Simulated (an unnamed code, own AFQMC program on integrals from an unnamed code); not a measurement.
# GeHO (doublet): AFQMC on the coupled-cluster ladder at angle O2–Ge1–H3 = 112.9°, cc-pVDZ

Aim: compute GeHO (doublet) with auxiliary-field quantum Monte Carlo on the same integrals as coupled cluster, and set the energies side by side.

Method: cc-pVDZ, frozen cores; program: unnamed code, Gaussian basis, and an in-house AFQMC program on its integrals; all values are calculated.

Plan: PBE (unrestricted); r2SCAN (unrestricted); PBE0 (unrestricted); B3LYP (unrestricted); wB97M-V (unrestricted); B2PLYP (unrestricted); CCSD(T) on UHF; CCSDT(Q) on UHF; Phaseless AFQMC, CISD trial on UHF; Phaseless AFQMC, single-determinant trial on UHF; Free-projection AFQMC, CISD trial on UHF.

11 further runs of the same task are left out: 3 that didn't finish, 8 set aside as unsound or not needed.

## (1) The system

The geometry derives from a PBE0/def2-TZVP stationary point (not a proven minimum). One angle is set to the value named; bond lengths are kept. No spin-orbit coupling is included. The filled d shell of Ge may be among the frozen orbitals whatever the setting's name suggests; the logs give the count.

3 atoms, charge 0, spin multiplicity 2.

Atoms are counted from 1 here; the program's logs count them from 0.

Bond lengths: Ge1–O2 1.651 Å, Ge1–H3 1.599 Å. Angles: O2–Ge1–H3 112.9°.

As a file:

```xyz
3
charge 0, multiplicity 2
Ge    0.00000   -0.04052    0.28536
O     0.00000    0.09728   -1.36030
H     0.00000    1.37571    1.02744
```

## (2) PBE (unrestricted)

in.yaml reads:

```yaml
crystal:
  periodic: [false, false, false]
  atoms:
    - {symbol: Ge, position_ang: [0.000000, -0.040516, 0.285357]}
    - {symbol: O, position_ang: [0.000000, 0.097280, -1.360296]}
    - {symbol: H, position_ang: [0.000000, 1.375714, 1.027442]}
basis:
  gaussian: {orbitals: cc-pVDZ}
magnetization: {spin_polarized: true, initial_magnetization: 1}
hamiltonian: {xc: {name: PBE}}
output: {orbitals: {seedname: orbitals}}
```

The run is started by

```bash
> dft run in.yaml --threads 1 --pin off --events-out ev --progress --plain --max-ram 1382MiB
```

Standard output:

```text
Functional definition: PBE
  name "PBE"
  cite "Perdew, Burke & Ernzerhof, Phys. Rev. Lett. 77, 3865 (1996) doi:10.1103/PhysRevLett.77.3865"
  parent pbe
  parameter kappa = 0.804
  parameter beta = 0.06672455060314922
  exchange = pbe_x(kappa = kappa, mu = beta*pi^2/3)
  correlation = pbe_c(beta = beta)
568 factors; their error is unknown
mean field evaluation 1: about -58558.1066 eV, gradient 4.9e1 eV
mean field evaluation 2: about -58392.7503 eV, gradient 1.4e2 eV
mean field evaluation 4: about -58566.0016 eV, gradient 2.0e1 eV
mean field evaluation 8: about -58568.3586 eV, gradient 2.4e-1 eV
mean field evaluation 16: about -58568.3428 eV, gradient 7.2e-5 eV
mean field -58568.34279565 eV, -2152.3468986914 hartree, gradient 7.2e-5 eV, S^2 0.753966; 0 other end points of the search recorded, 0 dependent functions left out
reference -58568.34282097 eV, -2152.3468996219 hartree; 21, 20 occupied and 25, 26 virtual orbitals, 568 factors
Total energy: -58568.34282097 eV, -2152.3468996219 hartree
```

Run time: 0.96 s. Hardware: 1 thread of Arm Neoverse V2, shared host.

From the report: ⟨S²⟩ of the determinant 0.754 (pure doublet: 0.75).

## (3) r2SCAN (unrestricted)

in.yaml: that of step 2 with these lines changed.

```diff
@@ -9,3 +9,2 @@
 magnetization: {spin_polarized: true, initial_magnetization: 1}
-hamiltonian: {xc: {name: PBE}}
-output: {orbitals: {seedname: orbitals}}
+hamiltonian: {xc: {name: r2SCAN}}
```

Same command.

Standard output:

```text
Functional definition: r2SCAN
  name "r2SCAN"
  cite "Furness, Kaplan, Ning, Perdew & Sun, J. Phys. Chem. Lett. 11, 8208 (2020) doi:10.1021/acs.jpclett.0c02405"
  cite "Furness, Kaplan, Ning, Perdew & Sun, J. Phys. Chem. Lett. 11, 9248 (2020) doi:10.1021/acs.jpclett.0c03077"
  parent r2scan
  parameter k0 = 0.174
  parameter k1 = 0.065
  parameter a1 = 4.9479
  exchange = r2scan_x(k0 = k0, k1 = k1, a1 = a1)
  correlation = r2scan_c
568 factors; their error is unknown
mean field evaluation 1: about -58568.5217 eV, gradient 4.6e1 eV
mean field evaluation 2: about -58426.7868 eV, gradient 1.3e2 eV
mean field evaluation 4: about -58576.7191 eV, gradient 1.2e1 eV
mean field evaluation 8: about -58577.5985 eV, gradient 7.3e-2 eV
mean field evaluation 16: about -58577.5868 eV, gradient 3.8e-4 eV
mean field -58577.58677429 eV, -2152.6866086408 hartree, gradient 2.7e-5 eV, S^2 0.760992; 0 other end points of the search recorded, 0 dependent functions left out
reference -58577.58678265 eV, -2152.6866089478 hartree; 21, 20 occupied and 25, 26 virtual orbitals, 568 factors
Total energy: -58577.58678265 eV, -2152.6866089478 hartree
```

Run time: 2.7 s. Hardware: 1 thread of Arm Neoverse V2, shared host.

From the report: ⟨S²⟩ of the determinant 0.761 (pure doublet: 0.75).

## (4) PBE0 (unrestricted)

in.yaml: that of step 3 with these lines changed.

```diff
@@ -9,2 +9,3 @@
 magnetization: {spin_polarized: true, initial_magnetization: 1}
-hamiltonian: {xc: {name: r2SCAN}}
+hamiltonian: {xc: {name: PBE0}}
+output: {orbitals: {seedname: orbitals}}
```

Same command.

Standard output:

```text
Functional definition: PBE0
  name "PBE0"
  cite "Adamo & Barone, J. Chem. Phys. 110, 6158 (1999) doi:10.1063/1.478522"
  cite "Perdew, Burke & Ernzerhof, Phys. Rev. Lett. 77, 3865 (1996) doi:10.1103/PhysRevLett.77.3865"
  parent pbe
  parameter a = 0.25
  parameter kappa = 0.804
  parameter beta = 0.06672455060314922
  exchange = (1 - a)*pbe_x(kappa = kappa, mu = beta*pi^2/3) + a*exact_x
  correlation = pbe_c(beta = beta)
503 factors; integrals over basis functions are off by at most 1.2e-3 eV
mean field evaluation 1: about -58561.1434 eV, gradient 4.3e1 eV
mean field evaluation 2: about -58454.1515 eV, gradient 1.3e2 eV
mean field evaluation 4: about -58569.2449 eV, gradient 4.9e0 eV
mean field evaluation 8: about -58569.3988 eV, gradient 2.1e-1 eV
mean field evaluation 16: about -58569.4167 eV, gradient 1.5e-3 eV
mean field -58569.41673445 eV, -2152.3863652146 hartree, gradient 6.1e-5 eV, S^2 0.761313; 0 other end points of the search recorded, 0 dependent functions left out
reference -58569.41675361 eV, -2152.3863659185 hartree; 21, 20 occupied and 25, 26 virtual orbitals, 503 factors
Total energy: -58569.41675361 eV, -2152.3863659185 hartree
```

It took 1.5 s on 1 thread of Arm Neoverse V2, shared host.

From the report: ⟨S²⟩ of the determinant 0.761 (pure doublet: 0.75).

## (5) B3LYP (unrestricted)

in.yaml: that of step 4 with these lines changed.

```diff
@@ -9,3 +9,2 @@
 magnetization: {spin_polarized: true, initial_magnetization: 1}
-hamiltonian: {xc: {name: PBE0}}
-output: {orbitals: {seedname: orbitals}}
+hamiltonian: {xc: {name: B3LYP}}
```

Launched as before.

Standard output:

```text
Functional definition: B3LYP
  name "B3LYP"
  cite "Stephens, Devlin, Chabalowski & Frisch, J. Phys. Chem. 98, 11623 (1994) doi:10.1021/j100096a001"
  cite "Becke, Phys. Rev. A 38, 3098 (1988) doi:10.1103/PhysRevA.38.3098"
  cite "Lee, Yang & Parr, Phys. Rev. B 37, 785 (1988) doi:10.1103/PhysRevB.37.785"
  cite "Vosko, Wilk & Nusair, Can. J. Phys. 58, 1200 (1980) doi:10.1139/p80-159"
  parameter a0 = 0.2
  parameter ax = 0.72
  parameter ac = 0.81
  exchange = (1 - a0 - ax)*slater_x + ax*b88_x + a0*exact_x
  correlation = (1 - ac)*vwn_rpa_c + ac*lyp_c
503 factors; integrals over basis functions are off by at most 1.2e-3 eV
mean field evaluation 1: about -58570.8720 eV, gradient 4.6e1 eV
mean field evaluation 2: about -58445.6084 eV, gradient 1.3e2 eV
mean field evaluation 4: about -58579.8075 eV, gradient 7.1e0 eV
mean field evaluation 8: about -58580.1062 eV, gradient 3.2e-1 eV
mean field evaluation 16: about -58580.1203 eV, gradient 1.1e-3 eV
mean field -58580.12032153 eV, -2152.7797147844 hartree, gradient 8.4e-5 eV, S^2 0.759674; 0 other end points of the search recorded, 0 dependent functions left out
reference -58580.12049436 eV, -2152.7797211359 hartree; 21, 20 occupied and 25, 26 virtual orbitals, 503 factors
Total energy: -58580.12049436 eV, -2152.7797211359 hartree
```

Run time: 1.5 s. Hardware: 1 thread of Arm Neoverse V2, shared host.

From the report: ⟨S²⟩ of the determinant 0.760 (pure doublet: 0.75).

## (6) wB97M-V (unrestricted)

in.yaml: that of step 5 with these lines changed.

```diff
@@ -9,2 +9,3 @@
 magnetization: {spin_polarized: true, initial_magnetization: 1}
-hamiltonian: {xc: {name: B3LYP}}
+hamiltonian: {xc: {name: wB97M-V}}
+output: {orbitals: {seedname: orbitals}}
```

Same command.

Standard output:

```text
Functional definition: wB97M-V
  name "wB97M-V"
  cite "Mardirossian & Head-Gordon, J. Chem. Phys. 144, 214110 (2016) doi:10.1063/1.4952647"
  cite "Becke, J. Chem. Phys. 107, 8554 (1997) doi:10.1063/1.475007"
  cite "Vydrov & Van Voorhis, J. Chem. Phys. 133, 244103 (2010) doi:10.1063/1.3521275"
  # Of w^i u^j: cxij and so on, Table III.
  parameter omega = 0.3/bohr
  parameter cx = 0.15
  parameter cx01 = 1.007
  parameter cx10 = 0.259
  parameter css00 = 0.443
  parameter css04 = -1.437
  parameter css10 = -4.535
  parameter css20 = -3.390
  parameter css43 = 4.278
  parameter cos00 = 1.000
  parameter cos10 = 1.358
  parameter cos20 = 2.924
  parameter cos21 = -8.812
  parameter cos60 = -1.390
  parameter cos61 = 9.142
  parameter b = 6.0
  parameter c = 0.01
  gx(w, u) = 1 - cx + cx01*u + cx10*w
  gss(w, u) = css00 + css04*u^4 + css10*w + css20*w^2 + css43*w^4*u^3
  gos(w, u) = cos00 + cos10*w + (cos20 + cos21*u)*w^2 + (cos60 + cos61*u)*w^6
  exchange = spin_sum(e_x_unif_sr(omega)*gx(b97_w, b97_u_x)) + cx*exact_x_sr(omega) + exact_x_lr(omega)
  correlation = spin_sum(e_c_pw_mod_same_spin*gss(b97_w, b97_u_same))
      + integral(e_c_pw_mod_opposite_spin*gos(b97_w_opposite, b97_u_opposite)) + vv10(b, c)
503 factors; integrals over basis functions are off by at most 1.2e-3 eV
127 factors; integrals over basis functions are off by at most 4.5e-6 eV
mean field evaluation 1: about -58567.3761 eV, gradient 4.1e1 eV
mean field evaluation 2: about -58528.1167 eV, gradient 1.0e2 eV
mean field evaluation 4: about -58574.9238 eV, gradient 1.8e0 eV
mean field evaluation 8: about -58574.9743 eV, gradient 1.6e-1 eV
mean field evaluation 16: about -58574.9771 eV, gradient 1.7e-3 eV
mean field -58574.97705878 eV, -2152.5907033647 hartree, gradient 8.0e-5 eV, S^2 0.761737; 0 other end points of the search recorded, 0 dependent functions left out
reference -58574.97708805 eV, -2152.5907044405 hartree; 21, 20 occupied and 25, 26 virtual orbitals, 503 factors
Total energy: -58574.97708805 eV, -2152.5907044405 hartree
```

Wall time 7 s (1 thread of Arm Neoverse V2, shared host).

From the report: ⟨S²⟩ of the determinant 0.762 (pure doublet: 0.75).

## (7) B2PLYP (unrestricted)

in.yaml: that of step 6 with these lines changed.

```diff
@@ -9,3 +9,3 @@
 magnetization: {spin_polarized: true, initial_magnetization: 1}
-hamiltonian: {xc: {name: wB97M-V}}
-output: {orbitals: {seedname: orbitals}}
+hamiltonian: {xc: {name: B2PLYP}}
+correlation: {electrons: outside_noble_gas}
```

Same command.

Standard output:

```text
Functional definition: B2PLYP
  name "B2PLYP"
  cite "Grimme, J. Chem. Phys. 124, 034108 (2006) doi:10.1063/1.2148954"
  cite "Becke, Phys. Rev. A 38, 3098 (1988) doi:10.1103/PhysRevA.38.3098"
  cite "Lee, Yang & Parr, Phys. Rev. B 37, 785 (1988) doi:10.1103/PhysRevB.37.785"
  parameter a = 0.53
  parameter c = 0.27
  exchange = (1 - a)*b88_x + a*exact_x
  correlation = (1 - c)*lyp_c + c*(mp2_os + mp2_ss)
503 factors; integrals over basis functions are off by at most 1.2e-3 eV
mean field evaluation 1: about -58556.0857 eV, gradient 3.9e1 eV
mean field evaluation 2: about -58556.0868 eV, gradient 3.9e1 eV
mean field evaluation 4: about -58562.9788 eV, gradient 3.7e0 eV
mean field evaluation 8: about -58563.2199 eV, gradient 3.9e-1 eV
mean field evaluation 16: about -58563.2326 eV, gradient 7.0e-3 eV
mean field evaluation 32: about -58563.2318 eV, gradient 1.2e-1 eV
mean field evaluation 64: about -58558.8744 eV, gradient 1.4e1 eV
mean field -58563.23257768 eV, -2152.1591016450 hartree, gradient 1.3e-6 eV, S^2 0.778947; 6 other end points of the search recorded, 0 dependent functions left out
15 core orbitals not correlated: weight in the atoms' cores, before any rotation towards them, 0.983 or more for the frozen orbitals, at most 0.019 for the correlated occupied ones
reference -58563.23268821 eV, -2152.1591057069 hartree; 6, 5 occupied and 25, 26 virtual orbitals, 503 factors
second order -9.50069268 eV of doubles, -0.00000000 eV of singles
Total energy: -58565.79787523 eV, -2152.2533745912 hartree
```

It took 3.6 s on 1 thread of Arm Neoverse V2, shared host.

From the report: ⟨S²⟩ of the determinant 0.779 (pure doublet: 0.75).

## (8) CCSD(T) on UHF

in.yaml: that of step 7 with these lines changed.

```diff
@@ -9,3 +9,2 @@
 magnetization: {spin_polarized: true, initial_magnetization: 1}
-hamiltonian: {xc: {name: B2PLYP}}
-correlation: {electrons: outside_noble_gas}
+correlation: {method: ccsd_t, electrons: outside_noble_gas, hamiltonian_folder: ham}
```

The command is unchanged.

Standard output:

```text
Functional definition: HF
  name "HF"
  cite "Fock, Z. Phys. 61, 126 (1930) doi:10.1007/BF01340294"
  parent pbe
  exchange = exact_x
  correlation = 0
503 factors; integrals over basis functions are off by at most 1.2e-3 eV
mean field evaluation 1: about -58518.2847 eV, gradient 3.3e1 eV
mean field evaluation 2: about -58518.2888 eV, gradient 3.3e1 eV
mean field evaluation 4: about -58523.4398 eV, gradient 2.7e0 eV
mean field evaluation 8: about -58523.6542 eV, gradient 8.0e-1 eV
mean field evaluation 16: about -58523.8867 eV, gradient 6.3e-4 eV
mean field evaluation 32: about -58523.8529 eV, gradient 6.9e-1 eV
mean field evaluation 64: about -58523.5005 eV, gradient 1.6e-6 eV
mean field evaluation 96: about -58523.8862 eV, gradient 4.6e-2 eV
mean field evaluation 128: about -58520.9127 eV, gradient 4.1e0 eV
mean field evaluation 160: about -58523.4380 eV, gradient 1.1e0 eV
mean field evaluation 192: about -58521.8346 eV, gradient 5.7e0 eV
mean field evaluation 224: about -58521.6146 eV, gradient 8.9e-4 eV
mean field evaluation 256: about -58522.6415 eV, gradient 2.6e-1 eV
mean field evaluation 288: about -58515.9908 eV, gradient 1.2e1 eV
mean field evaluation 320: about -58523.8837 eV, gradient 1.4e-1 eV
mean field evaluation 352: about -58521.9108 eV, gradient 3.8e0 eV
mean field evaluation 384: about -58519.6153 eV, gradient 1.3e1 eV
mean field evaluation 416: about -58520.5247 eV, gradient 2.8e-1 eV
mean field evaluation 448: about -58517.3757 eV, gradient 9.2e-3 eV
mean field evaluation 480: about -58517.4959 eV, gradient 3.9e0 eV
mean field evaluation 512: about -58517.0483 eV, gradient 6.0e-1 eV
mean field evaluation 544: about -58523.5005 eV, gradient 2.9e-2 eV
mean field evaluation 576: about -58522.9550 eV, gradient 2.8e0 eV
mean field evaluation 608: about -58522.3106 eV, gradient 3.3e-3 eV
mean field evaluation 640: about -58523.8842 eV, gradient 1.9e-1 eV
mean field evaluation 672: about -58521.1935 eV, gradient 9.6e-4 eV
mean field evaluation 704: about -58522.6482 eV, gradient 2.6e0 eV
mean field evaluation 736: about -58523.4583 eV, gradient 7.1e-1 eV
mean field -58523.88669015 eV, -2150.7131669478 hartree, gradient 9.9e-8 eV, S^2 0.803076; 18 other end points of the search recorded, 0 dependent functions left out
determinant -58523.88669015 eV, -2150.7131669478 hartree, with singles and doubles -58531.37970521 eV, -2150.9885301723 hartree
determinant -58523.50050712 eV, -2150.6989749831 hartree, with singles and doubles -58531.28214525 eV, -2150.9849449099 hartree
determinant -58523.46188314 eV, -2150.6975555780 hartree, with singles and doubles -58531.37080811 eV, -2150.9882032099 hartree
determinant -58522.64288842 eV, -2150.6674580775 hartree, with singles and doubles -58529.21514241 eV, -2150.9089839565 hartree
determinant -58522.31056846 eV, -2150.6552455440 hartree, with singles and doubles -58528.70849389 eV, -2150.8903649669 hartree
determinant -58521.61459261 eV, -2150.6296689033 hartree, with singles and doubles -58528.42867014 eV, -2150.8800816339 hartree
determinant -58521.25953581 eV, -2150.6166208067 hartree, with singles and doubles -58527.58625684 eV, -2150.8491235159 hartree
determinant -58521.19348837 eV, -2150.6141936080 hartree, with singles and doubles -58527.56723370 eV, -2150.8484244285 hartree
determinant -58520.53732310 eV, -2150.5900799790 hartree, with singles and doubles -58528.68278511 eV, -2150.8894201866 hartree
determinant -58523.88669015 eV, -2150.7131669478 hartree, with singles and doubles -58531.42818331 eV, -2150.9903117095 hartree
determinant -58523.50050712 eV, -2150.6989749831 hartree, with singles and doubles -58531.36559884 eV, -2150.9880117728 hartree
determinant -58523.46188314 eV, -2150.6975555780 hartree, with singles and doubles -58531.38483101 eV, -2150.9887185419 hartree
15 core orbitals not correlated: weight in the atoms' cores, before any rotation towards them, 0.978 or more for the frozen orbitals, at most 0.023 for the correlated occupied ones
reference -58523.88669015 eV, -2150.7131669478 hartree; 6, 5 occupied and 25, 26 virtual orbitals, 503 factors
second order -6.40378200 eV of doubles, -0.00000000 eV of singles
cycle   1  -7.54149061 eV  change    2.5e-6 eV  update   2.9e-6
perturbative correction -0.27543682 eV, -0.0101221163 hartree
Total energy: -58531.70361757 eV, -2151.0004337322 hartree
```

Wall time 11 s (1 thread of Arm Neoverse V2, shared host).

From the report: ⟨S²⟩ of the determinant 0.803 (pure doublet: 0.75); correlation -7.8169 eV; T1 0.095; largest double amplitude 0.11.

This run also writes the integrals to the folder ham.

(Part 1 of 2 ends here.)
